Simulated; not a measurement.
# ZnO2: a line through a two-coordinate scan, part 2 of 2

One line of a two-coordinate grid on ZnO2 (Pa-3, No. 205; 12 atoms in the cell): length along [111] over the lengths across it is varied, at volume per atom = 9.872 Å³.

DFT PBEsol, scalar-relativistic, plane waves, PAW. Earlier steps stand in the parts before.

### Step 5. Point (9.872 Å³, 1.062)

File input.yaml:

```yaml
crystal:
  lattice:
    - [4.9133080501, 0.1002715929, 0.1002715929]
    - [0.1002715929, 4.9133080501, 0.1002715929]
    - [0.1002715929, 0.1002715929, 4.9133080501]
  atoms:
    - { symbol: Zn, position: [0.0, 0.5, 0.5] }
    - { symbol: Zn, position: [0.5, 0.5, 0.0] }
    - { symbol: Zn, position: [0.5, 0.0, 0.5] }
    - { symbol: Zn, position: [0.0, 0.0, 0.0] }
    - { symbol: O, position: [0.4125424087, 0.0874575913, 0.9125424087] }
    - { symbol: O, position: [0.0874575913, 0.9125424087, 0.4125424087] }
    - { symbol: O, position: [0.9125424087, 0.4125424087, 0.0874575913] }
    - { symbol: O, position: [0.5874575913, 0.5874575913, 0.5874575913] }
    - { symbol: O, position: [0.4125424087, 0.4125424087, 0.4125424087] }
    - { symbol: O, position: [0.0874575913, 0.5874575913, 0.9125424087] }
    - { symbol: O, position: [0.9125424087, 0.0874575913, 0.5874575913] }
    - { symbol: O, position: [0.5874575913, 0.9125424087, 0.0874575913] }
basis:
  ecutwfc: 520.0
kpoints:
  mp_grid: { grid: [6, 6, 6] }
hamiltonian:
  xc: pbesol
  pseudopotentials: { kind: paw, paw: { folder: soft_1 } }
scf:
  occupations: { method: gaussian, width: 0.05 }
output:
  forces: true
  stress: true
  eigenvalues: true
  write_density: true
  write_potential: true
  elf: true
  volumetric_format: npy
```

Started as:

```console
$ dft run input.yaml --threads 4 --pin off --max-ram 8192MiB --backend cpu --events-out ev --progress --plain --runs-dir out
```

What it wrote:

```text
Warning: <dir> the record states the generating functional pbe (its physics header spells it `PBE`), which answers neither for hamiltonian.xc's functional nor for the pbesol family's — results may be inconsistent (PPs are generated against a specific XC)
Warning: <dir> the record states the generating functional pbe (its physics header spells it `PBE`), which answers neither for hamiltonian.xc's functional nor for the pbesol family's — results may be inconsistent (PPs are generated against a specific XC)
Warning: RAYON_NUM_THREADS=4 ignored (pool sized by the plan → 4); use --threads N
[... 7 set-up lines as earlier in the session ...]
Crystal: 12 atoms, lattice volume = 118.464 Å³
Basis set: ecut = 520 eV, 3173 PW (Γ), exchange–correlation on 80×80×80 points (8 copies of the dense FFT grid, shifted against one another)
Bands: 60, of which v1, the nominal top of the filled ones, is band 48 counted from 1 (47 counted from 0)
[... 2 set-up lines as earlier in the session ...]
k-points: 40 of 216
[... 10 set-up lines as earlier in the session ...]
SCF iter   1: F=—  HF=-17607.482135 eV  |F-HF|=—  |Δ(HF+E_count)|=         —  Δρ=1.77e-1  dr2=2.22e1  ethr=3.10e-3  ⟨swp⟩=6.2  Hψ=9376  notcnv=0  defer=19
preconditioner: auto → Resta (q_TF=auto, 2.634 Å⁻¹)  ε∞=6.1  [insulator: Δε(μ)=1.865 eV  Ē_g=14.848 eV  σ=0.050 eV  W_gap=1.00  n_scr=32 (ndim 8)  ℏωp=33.4 eV  f_vac=0.000  D(μ)=0.00/eV (n_scr^D=0)  ε∞_Penn≈6.1]
SCF iter   2: F=—  HF=-17600.811239 eV  |F-HF|=—  |Δ(HF+E_count)|=    6.67e0  Δρ=6.31e-2  dr2=2.89e0  ethr=3.10e-3  ⟨swp⟩=3.6  Hψ=5691  notcnv=0  defer=212
SCF iter   3: F=—  HF=-17599.463392 eV  |F-HF|=—  |Δ(HF+E_count)|=    1.35e0  Δρ=2.90e-2  dr2=7.42e-1  ethr=3.01e-3  ⟨swp⟩=2.0  Hψ=4462  notcnv=0  defer=224
SCF iter   4: F=—  HF=-17599.280877 eV  |F-HF|=—  |Δ(HF+E_count)|=   1.83e-1  Δρ=1.38e-2  dr2=8.16e-2  ethr=7.73e-4  ⟨swp⟩=2.9  Hψ=4139  notcnv=0  defer=227
SCF iter   5: F=—  HF=-17599.337841 eV  |F-HF|=—  |Δ(HF+E_count)|=   5.70e-2  Δρ=2.94e-3  dr2=6.89e-3  ethr=8.50e-5  ⟨swp⟩=2.0  Hψ=4481  notcnv=0  defer=235
SCF iter   6: F=—  HF=-17599.335685 eV  |F-HF|=—  |Δ(HF+E_count)|=   2.16e-3  Δρ=9.94e-4  dr2=6.61e-4  ethr=7.17e-6  ⟨swp⟩=2.0  Hψ=3927  notcnv=0  defer=235
SCF iter   7: F=—  HF=-17599.336026 eV  |F-HF|=—  |Δ(HF+E_count)|=   3.41e-4  Δρ=2.89e-4  dr2=7.36e-5  ethr=6.89e-7  ⟨swp⟩=2.0  Hψ=3460  notcnv=0  defer=235
SCF iter   8: F=—  HF=-17599.335934 eV  |F-HF|=—  |Δ(HF+E_count)|=   9.13e-5  Δρ=2.86e-4  dr2=4.72e-5  ethr=7.66e-8  ⟨swp⟩=2.0  Hψ=3759  notcnv=0  defer=235
SCF iter   9: F=—  HF=-17599.335904 eV  |F-HF|=—  |Δ(HF+E_count)|=   3.06e-5  Δρ=2.01e-5  dr2=3.40e-7  ethr=4.92e-8  ⟨swp⟩=2.0  Hψ=3694  notcnv=0  defer=235
SCF iter  10: F=-17599.335904 eV  HF=-17599.335904 eV  |F-HF|=8.75e-9  |Δ(HF+E_count)|=   3.08e-7  Δρ=3.85e-6  dr2=1.95e-8  ethr=1.04e-10  ⟨swp⟩=17.2  Hψ=19465  notcnv=0
SCF 1 converged in 10 iterations: F = -17599.335904 eV  dr2 = 1.95e-8
SCF converged after 10 iterations
Free energy (F): -17599.335904 eV
Harris-Foulkes:  -17599.335904 eV  (|F-HF|=8.75e-9)
Internal energy: -17599.335904 eV  (E = F + TS)
E sigma→0 (E₀):  -17599.335904 eV
Fermi energy:    9.197635 eV
--- Per-component energies (eV) ---
  E_band       = 121.013456
  E_kinetic    = 1912.476628
  E_local      = -9503.887140  (includes V_loc(G=0)·N_el)
  E_nonlocal   = 3738.044446
  E_hartree    = 3466.939220
  E_xc         = -866.360635
  E_vxc        = -917.957997  (∫ρ·V_xc dr)
  E_paw        = -8704.854880  (= ΣΔE_a)
  E_vpaw       = -2041.539911  (= ΣTr[D̂ρ^β])
  E_aug_tail   = 0.001850  (compensation charges beyond the density's cutoff)
  E_ewald      = -7645.167121
  E_core_change = 3.471727  (= ΣΔE_core)
  E_smearing   = -0.000000  (= −TS)
  E_closure    = -0.000000  (closes the sum)
  Σ components = -17599.335904   (vs F -17599.335904, Δ=0.00e0)
--- Forces (eV/Å), atoms counted from 1 ---
  atom   1  Zn     0.00000000    -0.00000000     0.00000000
  atom   2  Zn     0.00000000     0.00000000     0.00000000
  atom   3  Zn     0.00000000     0.00000000     0.00000000
  atom   4  Zn    -0.00000000     0.00000000    -0.00000000
  atom   5  O     -0.05749862     0.30395384    -0.08335967
  atom   6  O      0.30395384    -0.08335967    -0.05749862
  atom   7  O     -0.08335967    -0.05749862     0.30395384
  atom   8  O     -0.67897416    -0.67897416    -0.67897416
  atom   9  O      0.67897416     0.67897416     0.67897416
  atom  10  O      0.08335967     0.05749862    -0.30395384
  atom  11  O     -0.30395384     0.08335967     0.05749862
  atom  12  O      0.05749862    -0.30395384     0.08335967
  max |Σ_I F_I| component: 4.16e-17 eV/Å
--- Stress (GPa, compression-positive) ---
       -4.067243      -4.193008      -4.193008
       -4.193008      -4.067243      -4.193008
       -4.193008      -4.193008      -4.067243
  P = ⅓ Tr σ = -4.0672 GPa (-40.672 kbar)
--- Band table (eV; the first three rows and the last of 40) ---
  k-point 0: bands = ["-14.0080", "-13.3544", "-13.3544", "-12.9039", "-7.9612", "-7.3059", "-7.3059", "-6.9591", "0.5983", "0.7699", "0.7841", "0.7841", "1.7598", "1.8478", "1.8478", "2.2845", "2.2845", "2.4127", "2.5277", "2.5277", "2.7237", "2.7237", "3.0344", "3.0344", "3.0390", "3.0877", "3.0877", "3.1221", "3.2130", "3.2130", "3.2367", "3.2866", "3.2866", "3.3072", "3.5299", "3.6493", "3.6493", "3.7385", "3.8043", "3.8043", "5.1567", "5.1567", "5.3193", "8.1000", "8.1000", "8.1637", "8.4861", "8.4861", "10.5538", "11.1790", "12.0072", "12.0072", "12.1727", "15.1816", "15.1816", "15.3649", "18.2015", "18.2015", "18.3004", "19.3754"]
  k-point 1: bands = ["-13.9610", "-13.3853", "-13.3487", "-12.9123", "-7.9737", "-7.3131", "-7.3005", "-6.9995", "0.5880", "0.6545", "0.7467", "0.7871", "1.6729", "1.7375", "1.8666", "2.1428", "2.2881", "2.3664", "2.4787", "2.5129", "2.5906", "2.7370", "2.8736", "2.9708", "3.0590", "3.0748", "3.0979", "3.2090", "3.2216", "3.2579", "3.2810", "3.2928", "3.3324", "3.3660", "3.5984", "3.6991", "3.7752", "3.8824", "4.0325", "4.1439", "5.1647", "5.3890", "5.5339", "7.9405", "8.0051", "8.1305", "8.2216", "8.4594", "10.3608", "11.1377", "11.9381", "12.1226", "12.4461", "14.9915", "15.1565", "15.2884", "18.1583", "18.1760", "18.3086", "18.5401"]
  k-point 2: bands = ["-13.8356", "-13.4825", "-13.3372", "-12.9250", "-7.9987", "-7.3256", "-7.2790", "-7.0915", "0.4457", "0.4941", "0.6710", "0.7875", "1.5594", "1.7505", "1.8040", "1.9453", "2.2240", "2.3030", "2.4092", "2.5024", "2.5807", "2.7609", "2.8120", "2.8186", "3.0499", "3.0866", "3.0966", "3.1910", "3.2208", "3.2683", "3.2931", "3.4108", "3.4299", "3.5019", "3.6337", "3.7064", "3.9046", "3.9694", "4.4599", "4.8524", "5.3007", "6.0378", "6.1854", "7.3229", "7.6052", "7.6886", "8.1328", "8.3966", "10.1941", "11.1087", "11.7554", "12.0770", "13.1352", "14.4770", "15.0638", "15.1597", "17.7211", "18.0565", "18.3126", "18.4924"]
  k-point 39: bands = ["-13.5250", "-13.4443", "-13.4443", "-12.9333", "-8.2078", "-7.4517", "-7.4344", "-7.4344", "0.5927", "0.6608", "0.6608", "0.7720", "1.4454", "1.5265", "1.5265", "1.5761", "1.6041", "1.6041", "1.7100", "1.7100", "3.0861", "3.0894", "3.0894", "3.1303", "3.1303", "3.1670", "3.2101", "3.2101", "3.2261", "3.2804", "3.2804", "3.3580", "4.1775", "4.2769", "4.2978", "4.2978", "5.7315", "5.7315", "5.8111", "5.8111", "5.8744", "5.8744", "6.2638", "6.4159", "6.4445", "6.4445", "6.6137", "6.6137", "10.8353", "12.1266", "12.3020", "12.3020", "14.6284", "14.8338", "14.8338", "14.9748", "15.0461", "15.0461", "15.2224", "15.7928"]
```

It took 22 s on 4 threads of Arm Neoverse N1, shared host; peak memory 0.7 GiB.

The maps below are laid out on this run's own conventional cell (a, b, c = 6.807, 6.807, 8.857 Å).

Density in a lattice plane of the grid's cell (edges 6.81 and 8.86 Å, at 0.000 of the third edge), which holds Zn and O.

Values in e/Å³, 12 rows by 10 columns:
```
 0.99  0.42  1.46  1.45  0.42  0.99  0.36  0.15  0.09  0.30
 0.07  0.24  2.85  2.86  0.24  0.11  0.68  1.00  0.16  0.08
 0.05  0.08  0.30  0.30  0.08  0.05  0.40  0.76  0.19  0.06
 0.99  0.37  0.24  0.24  0.15  0.07  0.10  0.26  0.24  0.37
 8.20  1.46  0.16  0.43  2.03  0.58  0.25  0.17  0.15  1.46
 1.47  0.39  0.08  0.56  3.56  1.86  3.56  0.56  0.08  0.39
 8.20  1.46  0.15  0.17  0.25  0.58  2.03  0.43  0.16  1.46
 0.99  0.37  0.24  0.26  0.10  0.07  0.15  0.24  0.24  0.37
 0.05  0.06  0.19  0.76  0.40  0.05  0.08  0.30  0.30  0.08
 0.07  0.08  0.16  1.00  0.68  0.11  0.24  2.86  2.85  0.24
 0.99  0.30  0.09  0.15  0.36  0.99  0.42  1.45  1.46  0.42
46.84  1.40  0.15  0.14  1.44 45.53  1.44  0.14  0.15  1.40
```
Columns run along the first of these edges and rows up along the second, over one cell in 10 and 12 even steps from the bottom left corner. Atoms in the plane (fractional): Zn at (0.50, 1.00), Zn at (0.00, 0.00), O at (1.00, 0.59), O at (1.00, 0.41).

ELF in the same plane.

Ten even steps from '0' (0.00) to '9' (0.87):
```
001477410001100010
113988931112420011
016988961038972000
004899840048994000
000233200016862000
221011000001211012
786111133100111168
499211699411111299
587105997647720278
751006997879960015
587202774679950178
499211111499611299
786111100133111168
221011210000011012
000026861000233200
000049984004899840
000027983016988961
111002421113988931
001000110001477410
001111110001111110
```
Columns run along the first of these edges and rows up along the second, over one cell in 18 and 20 even steps from the bottom left corner. Atoms in the plane (fractional): Zn at (0.50, 1.00), Zn at (0.00, 0.00), O at (1.00, 0.59), O at (1.00, 0.41).

Both are smooth fields of the valence electrons: close to the nuclei they are not physical.

The highest ELF values outside the cores: 0.89 on the O–Zn line, 0.7 Å from O; 0.89 in the shell around O, 0.7 Å from O; 0.88 beside O, off the lines to its neighbours, 0.6 Å from O.

That is 19 meV/atom from the zero.

### Step 6. Grid point (9.872 Å³, 1.129)

input.yaml, as its differences from that of step 5:

```diff
@@ -2,5 +2,5 @@
   lattice:
-    - [4.9133080501, 0.1002715929, 0.1002715929]
-    - [0.1002715929, 4.9133080501, 0.1002715929]
-    - [0.1002715929, 0.1002715929, 4.9133080501]
+    - [4.9194338526, 0.2028146267, 0.2028146267]
+    - [0.2028146267, 4.9194338526, 0.2028146267]
+    - [0.2028146267, 0.2028146267, 4.9194338526]
   atoms:
@@ -31,5 +31 @@
   eigenvalues: true
-  write_density: true
-  write_potential: true
-  elf: true
-  volumetric_format: npy
```

Started as:

```console
$ dft run input.yaml --threads 4 --pin off --max-ram 8192MiB --backend cpu --events-out ev --progress --plain --runs-dir out
```

What it wrote (excerpt; [...] marks lines left out):

```text
Warning: <dir> the record states the generating functional pbe (its physics header spells it `PBE`), which answers neither for hamiltonian.xc's functional nor for the pbesol family's — results may be inconsistent (PPs are generated against a specific XC)
[...]
Warning: RAYON_NUM_THREADS=4 ignored (pool sized by the plan → 4); use --threads N
[...]
[... 4 set-up lines as earlier in the session ...]
[...]
Crystal: 12 atoms, lattice volume = 118.464 Å³
Basis set: ecut = 520 eV, 3221 PW (Γ), exchange–correlation on 80×80×80 points (8 copies of the dense FFT grid, shifted against one another)
Bands: 60, of which v1, the nominal top of the filled ones, is band 48 counted from 1 (47 counted from 0)
[... 2 set-up lines as earlier in the session ...]
k-points: 40 of 216
[...]
SCF iter   1: F=—  HF=-17606.860198 eV  |F-HF|=—  |Δ(HF+E_count)|=         —  Δρ=1.77e-1  dr2=2.22e1  ethr=3.10e-3  ⟨swp⟩=6.1  Hψ=9481  notcnv=0  defer=13
[...]
SCF iter  10: F=-17598.780935 eV  HF=-17598.780935 eV  |F-HF|=6.48e-9  |Δ(HF+E_count)|=   7.88e-7  Δρ=5.44e-6  dr2=4.90e-8  ethr=1.04e-10  ⟨swp⟩=6.5  Hψ=11266  notcnv=0
[...]
SCF converged after 10 iterations
Free energy (F): -17598.780935 eV
[...]
E sigma→0 (E₀):  -17598.780935 eV
Fermi energy:    8.845638 eV
[...]
--- Forces (eV/Å), atoms counted from 1 ---
  atom   1  Zn     0.00000000    -0.00000000     0.00000000
  atom   2  Zn     0.00000000    -0.00000000    -0.00000000
  atom   3  Zn     0.00000000     0.00000000    -0.00000000
  atom   4  Zn    -0.00000000    -0.00000000    -0.00000000
  atom   5  O     -0.26244042     0.64230774    -0.32218580
  atom   6  O      0.64230774    -0.32218580    -0.26244042
  atom   7  O     -0.32218580    -0.26244042     0.64230774
  atom   8  O     -0.98474547    -0.98474547    -0.98474547
[...]
--- Stress (GPa, compression-positive) ---
       -3.564569      -8.098019      -8.098018
       -8.098018      -3.564569      -8.098019
       -8.098019      -8.098018      -3.564569
  P = ⅓ Tr σ = -3.5646 GPa (-35.646 kbar)
--- Band table (eV; the first three rows and the last of 40) ---
[...]
```

Run time: 16 s. Hardware: 4 threads of Arm Neoverse N1, shared host; peak memory 0.69 GiB.

Energy on the map's scale: 66 meV/atom.

### Step 7. Changed: symmetry.detect false, n_extra_bands 32, ecutwfc left out

input.yaml, as its differences from that of step 6:

```diff
@@ -18,4 +18,3 @@
     - { symbol: O, position: [0.5874575913, 0.9125424087, 0.0874575913] }
-basis:
-  ecutwfc: 520.0
+  symmetry: { detect: false }
 kpoints:
@@ -27,5 +26,6 @@
   occupations: { method: gaussian, width: 0.05 }
+  n_extra_bands: 32
 output:
   forces: true
+  eigenvalues: true
   stress: true
-  eigenvalues: true
```

Started as:

```console
$ dft run input.yaml --threads 4 --pin off --max-ram 8192MiB --backend cpu --events-out ev --progress --plain --runs-dir out
```

What it wrote (excerpt; [...] marks lines left out):

```text
Warning: <dir> the record states the generating functional pbe (its physics header spells it `PBE`), which answers neither for hamiltonian.xc's functional nor for the pbesol family's — results may be inconsistent (PPs are generated against a specific XC)
[...]
Warning: RAYON_NUM_THREADS=4 ignored (pool sized by the plan → 4); use --threads N
scf.n_extra_bands = 32 over 48 filled bands (N_el = 96.0): the run solves 80 bands
[...]
[... 4 set-up lines as earlier in the session ...]
[...]
Crystal: 12 atoms, lattice volume = 118.464 Å³
Basis set: ecut = 420 eV, 2327 PW (Γ), exchange–correlation on 72×72×72 points (8 copies of the dense FFT grid, shifted against one another)
Bands: 80, of which v1, the nominal top of the filled ones, is band 48 counted from 1 (47 counted from 0)
Symmetry: 1 space group operations
k-points: 112 of 216 (time reversal used)
[...]
SCF iter  10: F=-17598.727389 eV  HF=-17598.727389 eV  |F-HF|=4.98e-10  |Δ(HF+E_count)|=   3.55e-8  Δρ=3.38e-6  dr2=9.35e-9  ethr=1.04e-10  ⟨swp⟩=12.6  Hψ=54700  notcnv=0
[...]
SCF converged after 10 iterations
Free energy (F): -17598.727389 eV
[...]
E sigma→0 (E₀):  -17598.727389 eV
Fermi energy:    8.847052 eV
[...]
--- Forces (eV/Å), atoms counted from 1 ---
  atom   1  Zn    -0.00000001    -0.00000002    -0.00000003
  atom   2  Zn     0.00000002    -0.00000002     0.00000003
  atom   3  Zn    -0.00000000     0.00000002    -0.00000002
  atom   4  Zn    -0.00000000     0.00000003     0.00000003
  atom   5  O     -0.26222407     0.64272357    -0.32154365
  atom   6  O      0.64272806    -0.32154268    -0.26222402
  atom   7  O     -0.32154116    -0.26222329     0.64272710
  atom   8  O     -0.98388044    -0.98388131    -0.98387699
[...]
--- Stress (GPa, compression-positive) ---
       -3.516613      -8.089868      -8.089865
       -8.089868      -3.516611      -8.089864
       -8.089865      -8.089864      -3.516613
  P = ⅓ Tr σ = -3.5166 GPa (-35.166 kbar)
--- Band table (eV; the first three rows and the last of 112) ---
[...]
```

It took 67 s on 4 threads of Arm Neoverse N1, shared host; peak memory 1.1 GiB.

```tsv
run	ending	energy change	pressure (GPa)	gap (eV)	force (eV/Å)	cycles	time
step 6	converged	0	-3.6	0.49	1.71	10	16 s
variant	converged	+4.5 meV/atom	-3.5	0.48	1.70	10	67 s
```

Changing the use of symmetry, band count and cutoff moves the energy by +4.5 meV/atom. Cost: 67 s against 16 s.

### Step 8. The run at (9.872 Å³, 1.200)

input.yaml, as its differences from that of step 6:

```diff
@@ -2,5 +2,5 @@
   lattice:
-    - [4.9194338526, 0.2028146267, 0.2028146267]
-    - [0.2028146267, 4.9194338526, 0.2028146267]
-    - [0.2028146267, 0.2028146267, 4.9194338526]
+    - [4.9297445092, 0.3075312552, 0.3075312552]
+    - [0.3075312552, 4.9297445092, 0.3075312552]
+    - [0.3075312552, 0.3075312552, 4.9297445092]
   atoms:
```

Started as:

```console
$ dft run input.yaml --threads 4 --pin off --max-ram 8192MiB --backend cpu --events-out ev --progress --plain --runs-dir out
```

What it wrote (excerpt; [...] marks lines left out):

```text
Warning: <dir> the record states the generating functional pbe (its physics header spells it `PBE`), which answers neither for hamiltonian.xc's functional nor for the pbesol family's — results may be inconsistent (PPs are generated against a specific XC)
[...]
Warning: RAYON_NUM_THREADS=4 ignored (pool sized by the plan → 4); use --threads N
[...]
[... 4 set-up lines as earlier in the session ...]
[...]
Crystal: 12 atoms, lattice volume = 118.464 Å³
Basis set: ecut = 520 eV, 3173 PW (Γ), exchange–correlation on 80×80×80 points (8 copies of the dense FFT grid, shifted against one another)
Bands: 60, of which v1, the nominal top of the filled ones, is band 48 counted from 1 (47 counted from 0)
[... 2 set-up lines as earlier in the session ...]
k-points: 40 of 216
[...]
SCF iter  13: F=-17597.926583 eV  HF=-17597.926583 eV  |F-HF|=8.51e-9  |Δ(HF+E_count)|=   6.18e-8  Δρ=4.49e-6  dr2=2.94e-8  ethr=1.04e-10  ⟨swp⟩=4.1  Hψ=8008  notcnv=0
[...]
SCF converged after 13 iterations
Free energy (F): -17597.926583 eV
[...]
E sigma→0 (E₀):  -17597.925095 eV
Entropy (-TS):   -0.002976 eV (-0.248 meV/atom)
Fermi energy:    8.608410 eV
[...]
--- Forces (eV/Å), atoms counted from 1 ---
  atom   1  Zn     0.00000000    -0.00000000    -0.00000000
  atom   2  Zn    -0.00000000     0.00000000     0.00000000
  atom   3  Zn    -0.00000000     0.00000000     0.00000000
  atom   4  Zn    -0.00000000    -0.00000000    -0.00000000
  atom   5  O     -0.46572248     0.75295069    -0.54332719
  atom   6  O      0.75295069    -0.54332719    -0.46572248
  atom   7  O     -0.54332719    -0.46572248     0.75295069
  atom   8  O     -0.60633780    -0.60633780    -0.60633780
[...]
--- Stress (GPa, compression-positive) ---
       -2.615170     -10.343695     -10.343696
      -10.343696      -2.615170     -10.343695
      -10.343695     -10.343696      -2.615170
  P = ⅓ Tr σ = -2.6152 GPa (-26.152 kbar)
--- Band table (eV; the first three rows and the last of 40) ---
[...]
```

It took 19 s on 4 threads of Arm Neoverse N1, shared host; peak memory 0.69 GiB.

On the map this point reads 137 meV/atom.

### Step 9. The line in numbers

The summary covers parts 1 to 2.

| length along [111] over the lengths across it, relative to the cubic cell | step | energy (meV/atom) | slope (meV/atom per unit) | pressure (GPa) | band gap on the k-mesh (eV) | largest force on an atom (eV/Å) |
| --- | --- | --- | --- | --- | --- | --- |
| 0.834 | – | 147 | −1866 | −2.33 | 0.94 | 5.92 |
| 0.886 | 3 | 68 | −1193 | −3.44 | 1.43 | 3.35 |
| 0.941 | 4 | 20 | −564 | −4.05 | 1.86 | 1.32 |
| 1.000 | – | 3.5 | 0 | −4.24 | 2.15 | 0.17 |
| 1.062 | 5 | 19 | 486 | −4.07 | 1.42 | 1.18 |
| 1.129 | 6 | 66 | 884 | −3.56 | 0.49 | 1.71 |
| 1.200 | 8 | 137 | 1063 | −2.62 | 0.00 | 1.05 |

Energies count from the relaxed crystal. Rows without a step come from runs not printed here or follow by symmetry. Slopes come from the forces (and the stress, where the cell changes), not from differences of energies.

```tsv
run	outcome
step 7, run with symmetry.detect false, n_extra_bands 32, ecutwfc left out (against step 6)	+4.5 meV/atom
```

What this shows: The lowest point of the line is at 1.000, 3.5 meV/atom from the zero. Energies and slopes round the minimum, fitted together, put the minimum at 1.0000, with a curvature of about 8700 meV/atom per (unit)². The highest point computed, at 0.834, lies 144 meV/atom above the lowest. The gap on the mesh reads zero on part of the line; semilocal functionals close small gaps early. This is one cut through a surface in two coordinates; the map's lowest point lies off it. With the other coordinates free, the energies away from the reference would be the same or lower. The gap on the mesh closes on part of the grid. Spin polarisation is off in the runs that give these values; a magnetic solution could lie lower.
